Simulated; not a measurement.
# AlFH₄OSi: one molecule under many settings, part 2 of 2

Gaussian basis; the settings change from run to run. The steps go on from the part before.

### Step 7. LC-wPBE/def2-mTZVPP

Options: atoms shaken by 0.08 Å, high accuracy, the search for lower states set to full.

in.yaml reads:

```yaml
crystal:
  periodic: [false, false, false]
  atoms:
    - {symbol: O, position_ang: [-0.817308, 1.558093, -0.804514]}
    - {symbol: Si, position_ang: [0.135474, 0.817669, 0.454477]}
    - {symbol: Al, position_ang: [0.317892, -1.607217, 0.202434]}
    - {symbol: F, position_ang: [-0.614464, -2.152334, -1.068044]}
    - {symbol: H, position_ang: [-1.403985, 0.999901, -1.350319]}
    - {symbol: H, position_ang: [-0.376537, 1.346065, 1.783234]}
    - {symbol: H, position_ang: [1.587520, 1.483467, 0.341217]}
    - {symbol: H, position_ang: [1.161451, -2.486890, 0.798705]}
basis:
  gaussian: {orbitals: def2-mTZVPP}
hamiltonian: {xc: {name: LC-wPBE}}
accuracy: high
scf: {lower_state_search: full}
output: {forces: true}
```

Started as:

```
dft run in.yaml --threads 2 --pin off --events-out ev --progress --plain --max-ram 4352MiB
```

The program printed:

```text
Functional definition: LC-wPBE
  name "LC-wPBE"
  cite "Vydrov & Scuseria, J. Chem. Phys. 125, 234109 (2006) doi:10.1063/1.2409292"
  cite "Heyd & Scuseria, J. Chem. Phys. 120, 7274 (2004) doi:10.1063/1.1668634"
  cite "Ernzerhof & Perdew, J. Chem. Phys. 109, 3313 (1998) doi:10.1063/1.476928"
  cite "Perdew, Burke & Ernzerhof, Phys. Rev. Lett. 77, 3865 (1996) doi:10.1103/PhysRevLett.77.3865"
  parent pbe
  parameter omega = 0.4/bohr
  exchange = pbe_x_sr(omega) + exact_x_lr(omega)
  correlation = pbe_c
2346 factors; integrals over basis functions are off by at most 9.9e-9 eV
638 factors; integrals over basis functions are off by at most 2.4e-9 eV
mean field evaluation 1: about -19294.4337 eV, gradient 6.1e1 eV
mean field evaluation 2: about -19294.4358 eV, gradient 6.1e1 eV
mean field evaluation 4: about -19300.4594 eV, gradient 2.2e0 eV
mean field evaluation 8: about -19300.4838 eV, gradient 3.4e-1 eV
mean field evaluation 16: about -19300.4840 eV, gradient 1.2e-4 eV
mean field -19300.48404808 eV, -709.2797064289 hartree, gradient 5.9e-8 eV, S^2 0.000000; 0 other end points of the search recorded, 0 dependent functions left out
the calculation of the forces begins
reference -19300.48404808 eV, -709.2797064289 hartree; 24, 24 occupied and 93, 93 virtual orbitals, 2346 factors
Total energy: -19300.48404808 eV, -709.2797064289 hartree
Atom 0 at    -0.817308     1.558093    -0.804514 Å, force     0.463283    -1.200871     0.793718 eV/Å
Atom 1 at     0.135474     0.817669     0.454477 Å, force     0.256847     1.920462    -0.903242 eV/Å
Atom 2 at     0.317892    -1.607217     0.202434 Å, force    -2.849105     3.274046    -2.280395 eV/Å
Atom 3 at    -0.614464    -2.152334    -1.068044 Å, force    -0.088633    -0.094351     0.003493 eV/Å
Atom 4 at    -1.403985     0.999901    -1.350319 Å, force     0.647718     0.346713     0.630194 eV/Å
Atom 5 at    -0.376537     1.346065     1.783234 Å, force     0.125786    -0.350475    -0.489825 eV/Å
Atom 6 at     1.587520     1.483467     0.341217 Å, force    -1.457365    -0.751081     0.050563 eV/Å
Atom 7 at     1.161451    -2.486890     0.798705 Å, force     2.901468    -3.144442     2.195493 eV/Å
Dipole moment:     0.097640    -0.350466     0.305079 e Å
```

Wall time 5.5 s (2 threads of Intel Xeon 6975P-C, shared host); peak memory 0.44 GiB.

Largest force 4.903 eV/Å, dipole 2.28 D.

### Step 8. RPBE/def2-mTZVP

Set apart from the defaults: density fitting with def2-universal-jkfit, the search for lower states set to light.

in.yaml reads:

```yaml
crystal:
  periodic: [false, false, false]
  atoms:
    - {symbol: O, position_ang: [-0.660184, 1.595376, -0.877577]}
    - {symbol: Si, position_ang: [0.195248, 0.881831, 0.349460]}
    - {symbol: Al, position_ang: [0.316536, -1.559314, 0.043492]}
    - {symbol: F, position_ang: [-0.769898, -2.133508, -1.070782]}
    - {symbol: H, position_ang: [-1.365986, 1.082046, -1.272336]}
    - {symbol: H, position_ang: [-0.406558, 1.199330, 1.681323]}
    - {symbol: H, position_ang: [1.542994, 1.512948, 0.342868]}
    - {symbol: H, position_ang: [1.240049, -2.635709, 0.747652]}
basis:
  gaussian: {orbitals: def2-mTZVP, fitting: {mean_field: def2-universal-jkfit}}
hamiltonian: {xc: {name: RPBE}}
scf: {lower_state_search: light}
```

The command is unchanged.

The program printed:

```text
Functional definition: RPBE
  name "RPBE"
  cite "Hammer, Hansen & Nørskov, Phys. Rev. B 59, 7413 (1999) doi:10.1103/PhysRevB.59.7413"
  cite "Perdew, Burke & Ernzerhof, Phys. Rev. Lett. 77, 3865 (1996) doi:10.1103/PhysRevLett.77.3865"
  parameter kappa = 0.804
  parameter beta = 0.06672455060314922
  exchange = rpbe_x(kappa = kappa, mu = beta*pi^2/3)
  correlation = pbe_c(beta = beta)
482 factors; integrals over basis functions are off by at most 1.6e0 eV
mean field evaluation 1: about -19297.6042 eV, gradient 7.3e1 eV
mean field evaluation 2: about -19190.3633 eV, gradient 2.0e2 eV
mean field evaluation 4: about -19305.5446 eV, gradient 2.4e1 eV
mean field evaluation 8: about -19306.3685 eV, gradient 8.7e-2 eV
mean field evaluation 16: about -19306.3699 eV, gradient 1.8e-5 eV
mean field -19306.36994586 eV, -709.4960091826 hartree, gradient 1.8e-5 eV, S^2 0.000000; 0 other end points of the search recorded, 0 dependent functions left out
reference -19306.36999238 eV, -709.4960108924 hartree; 24, 24 occupied and 75, 75 virtual orbitals, 482 factors
Total energy: -19306.36999238 eV, -709.4960108924 hartree
```

Run time: 0.7 s. Hardware: 2 threads of Intel Xeon 6975P-C, shared host.

### Step 9. r2SCAN/STO-3G

Options: a grid of angular degree 23, the search for lower states set to light.

in.yaml: that of step 8 with these lines changed.

```diff
@@ -12,4 +12,5 @@
 basis:
-  gaussian: {orbitals: def2-mTZVP, fitting: {mean_field: def2-universal-jkfit}}
-hamiltonian: {xc: {name: RPBE}}
+  gaussian: {orbitals: STO-3G, final_grid: {core_spheres: 8, valence_spheres: 7, degree: 23}}
+hamiltonian: {xc: {name: r2SCAN}}
 scf: {lower_state_search: light}
+output: {forces: true}
```

The command is unchanged.

The program printed:

```text
Functional definition: r2SCAN
  name "r2SCAN"
  cite "Furness, Kaplan, Ning, Perdew & Sun, J. Phys. Chem. Lett. 11, 8208 (2020) doi:10.1021/acs.jpclett.0c02405"
  cite "Furness, Kaplan, Ning, Perdew & Sun, J. Phys. Chem. Lett. 11, 9248 (2020) doi:10.1021/acs.jpclett.0c03077"
  parent r2scan
  parameter k0 = 0.174
  parameter k1 = 0.065
  parameter a1 = 4.9479
  exchange = r2scan_x(k0 = k0, k1 = k1, a1 = a1)
  correlation = r2scan_c
383 factors; integrals over basis functions are off by at most 7.1e-5 eV
mean field evaluation 1: about -19058.9879 eV, gradient 3.1e1 eV
mean field evaluation 2: about -19044.4650 eV, gradient 8.3e1 eV
mean field evaluation 4: about -19062.3928 eV, gradient 4.5e0 eV
mean field evaluation 8: about -19062.4214 eV, gradient 3.4e-2 eV
mean field -19062.42143251 eV, -700.5310666714 hartree, gradient 1.6e-5 eV, S^2 0.000000; 0 other end points of the search recorded, 0 dependent functions left out
the calculation of the forces begins
reference -19062.42143698 eV, -700.5310668356 hartree; 24, 24 occupied and 8, 8 virtual orbitals, 383 factors
Total energy: -19062.42143698 eV, -700.5310668356 hartree
Atom 0 at    -0.660184     1.595376    -0.877577 Å, force     1.770782     3.629206    -0.262160 eV/Å
Atom 1 at     0.195248     0.881831     0.349460 Å, force     0.948129    -3.056122     1.359177 eV/Å
Atom 2 at     0.316536    -1.559314     0.043492 Å, force     0.119759     0.515077     0.288596 eV/Å
Atom 3 at    -0.769898    -2.133508    -1.070782 Å, force     0.634517     0.208591     0.621103 eV/Å
Atom 4 at    -1.365986     1.082046    -1.272336 Å, force    -2.095147    -2.218996    -0.670260 eV/Å
Atom 5 at    -0.406558     1.199330     1.681323 Å, force     0.307773     0.039566    -0.653823 eV/Å
Atom 6 at     1.542994     1.512948     0.342868 Å, force    -0.861818    -0.094751    -0.038749 eV/Å
Atom 7 at     1.240049    -2.635709     0.747652 Å, force    -0.823996     0.977429    -0.643885 eV/Å
Dipole moment:    -0.075782    -0.292678     0.005674 e Å
```

Wall time 0.45 s (2 threads of Intel Xeon 6975P-C, shared host).

Largest force 4.047 eV/Å, dipole 1.45 D.

### Step 10. B2PLYP/6-31G

in.yaml: that of step 9 with these lines changed.

```diff
@@ -12,5 +12,3 @@
 basis:
-  gaussian: {orbitals: STO-3G, final_grid: {core_spheres: 8, valence_spheres: 7, degree: 23}}
-hamiltonian: {xc: {name: r2SCAN}}
-scf: {lower_state_search: light}
-output: {forces: true}
+  gaussian: {orbitals: 6-31G}
+hamiltonian: {xc: {name: B2PLYP}}
```

The command is unchanged.

The program printed:

```text
Functional definition: B2PLYP
  name "B2PLYP"
  cite "Grimme, J. Chem. Phys. 124, 034108 (2006) doi:10.1063/1.2148954"
  cite "Becke, Phys. Rev. A 38, 3098 (1988) doi:10.1103/PhysRevA.38.3098"
  cite "Lee, Yang & Parr, Phys. Rev. B 37, 785 (1988) doi:10.1103/PhysRevB.37.785"
  parameter a = 0.53
  parameter c = 0.27
  exchange = (1 - a)*b88_x + a*exact_x
  correlation = (1 - c)*lyp_c + c*(mp2_os + mp2_ss)
559 factors; integrals over basis functions are off by at most 2.5e-4 eV
mean field evaluation 1: about -19281.8148 eV, gradient 5.2e1 eV
mean field evaluation 2: about -19281.8159 eV, gradient 5.2e1 eV
mean field evaluation 4: about -19286.5162 eV, gradient 1.7e0 eV
mean field evaluation 8: about -19286.5237 eV, gradient 1.5e-1 eV
mean field evaluation 16: about -19286.5238 eV, gradient 6.5e-6 eV
mean field -19286.52379078 eV, -708.7666764358 hartree, gradient 8.2e-7 eV, S^2 0.000000; 0 other end points of the search recorded, 0 dependent functions left out
12 core orbitals not correlated: weight in the atoms' cores, before any rotation towards them, 1.000 or more for the frozen orbitals, at most 0.000 for the correlated occupied ones
reference -19286.52396391 eV, -708.7666827981 hartree; 12, 12 occupied and 28, 28 virtual orbitals, 559 factors
second order -11.43314622 eV of doubles, -0.00000000 eV of singles
Total energy: -19289.61091339 eV, -708.8801260991 hartree
```

It took 0.85 s on 2 threads of Intel Xeon 6975P-C, shared host.

### Step 11. The runs in one table

| level | charge | multiplicity | geometry | functions | energy (eV) | time |
| --- | --- | --- | --- | --- | --- | --- |
| PBE0-DH/def2-SVP | 0 | 1 | shaken | 84 | -19284.514 | 2.4 s |
| PBE/x2c-TZVPPall | 0 | 1 | relaxed | 202 | -19328.904 | 2.1 s |
| LC-wPBE/6-31G* | 0 | 1 | relaxed | 76 | -19297.460 | 0.85 s |
| revPBE/cc-pVTZ-DK | 0 | 1 | shaken | 184 | -19333.034 | 1.4 s |
| wB97M-V/def2-SVP | 1 | 2 | relaxed | 84 | -19285.316 | 9.5 s |
| LC-wPBE/def2-mTZVPP | 0 | 1 | shaken | 117 | -19300.484 | 5.5 s |
| RPBE/def2-mTZVP | 0 | 1 | relaxed | 99 | -19306.370 | 0.7 s |
| r2SCAN/STO-3G | 0 | 1 | relaxed | 32 | -19062.421 | 0.45 s |
| B2PLYP/6-31G | 0 | 1 | relaxed | 52 | -19289.611 | 0.85 s |

### Step 12. Results

What follows sums up all 2 parts.

```
                                         quantity                    value
                                             runs                        9
                                         quickest    r2SCAN/STO-3G, 0.45 s
                                          slowest  wB97M-V/def2-SVP, 9.5 s
spread of total energies, same state and geometry                 266.5 eV
                  dipole, same state and geometry           0.68 to 1.45 D
```

In words: wB97M-V/def2-SVP took 21 times as long as r2SCAN/STO-3G. The jobs differ in tasks and options as well as level. Total energies at one charge and spin differ by 266 eV between levels, so only differences within one level mean anything. Some of these runs are scalar-relativistic and others not, which shifts the totals of all-electron atoms past neon by eV; core potentials, where a basis has them, take the core out of the total altogether. At the PBE0-D4/def2-TZVP geometry and in the same state, runs without warnings or point charges leave forces up to 4.05 eV/Å (r2SCAN/STO-3G), against 4.9 eV/Å where the atoms were moved. At that geometry and state the dipole changes by 115 % between the lowest and highest value.
